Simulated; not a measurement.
# Al3Ni2: element swaps in one structure, part 2 of 4

What happens to the structure of Al3Ni2 under Ni → Cu; Ni → Pt? Each swap replaces an element on all its sites; cell and atoms are relaxed again.

DFT r2SCAN, scalar-relativistic, plane waves, PAW.

### Step 6. Probe: one point at the start (Al3Pt2)

Input file input.yaml:

```yaml
crystal:
  lattice:
    - [4.1109080593, 0.0, 0.0]
    - [-2.0554540297, 3.560150812, 0.0]
    - [0.0, 0.0, 4.9879412182]
  atoms:
    - { symbol: Al, position: [0.0, 0.0, 0.0] }
    - { symbol: Al, position: [0.3333333333, 0.6666666667, 0.6484376367] }
    - { symbol: Al, position: [0.6666666667, 0.3333333333, 0.3515623633] }
    - { symbol: Pt, position: [0.3333333333, 0.6666666667, 0.1462123368] }
    - { symbol: Pt, position: [0.6666666667, 0.3333333333, 0.8537876632] }
basis:
  ecutwfc: 500
kpoints:
  mp_grid: { grid: [6, 6, 4] }
hamiltonian:
  xc: r2scan
scf:
  occupations: { method: gaussian, width: 0.1 }
output:
  forces: true
  stress: true
  eigenvalues: true
```

The run is started by

```
$ dft run input.yaml --threads 1 --pin off --max-ram 2560MiB --backend cpu --events-out ev --progress --plain --runs-dir out
```

Standard output (excerpt; [...] marks lines left out):

```text
Warning: RAYON_NUM_THREADS=1 ignored (pool sized by the plan → 1); use --threads N
[...]
Pseudopotentials: kind: paw
Pseudopotential: Al, paw, valence charge 3, recommended cutoff 500 eV (meta_gga), Al.paw
Pseudopotential: Pt, paw, valence charge 18, recommended cutoff 500 eV (meta_gga), Pt.paw
Functional definition: r2SCAN
[...]
Crystal: 5 atoms, lattice volume = 73.001 Å³
[...]
  atom   2  Al    -0.00000000     0.00000000    -0.82591260
  atom   3  Al     0.00000000    -0.00000000     0.82591260
  atom   4  Pt     0.00000000    -0.00000000     2.33872466
  atom   5  Pt    -0.00000000     0.00000000    -2.33872466
[...]
--- Stress (GPa, compression-positive) ---
       20.315115      -0.000000       0.000000
        0.000000      20.315115      -0.000000
        0.000000      -0.000000      19.635183
  P = ⅓ Tr σ = 20.0885 GPa (200.885 kbar)
--- Band table (eV; the first three rows and the last of 24) ---
[...]
```

Run time: 8.8 s. Hardware: 1 thread of Intel Xeon Platinum 8259CL at 2.50GHz (Skylake/Cascade Lake), shared host; peak memory 0.58 GiB.

The probe gives pressure 20.1 GPa, largest force 2.34 eV/Å, gap on this mesh none (metal). Stress or forces are large, so a loose relaxation on a coarse mesh comes first.

(Continued in part 3 of 4.)
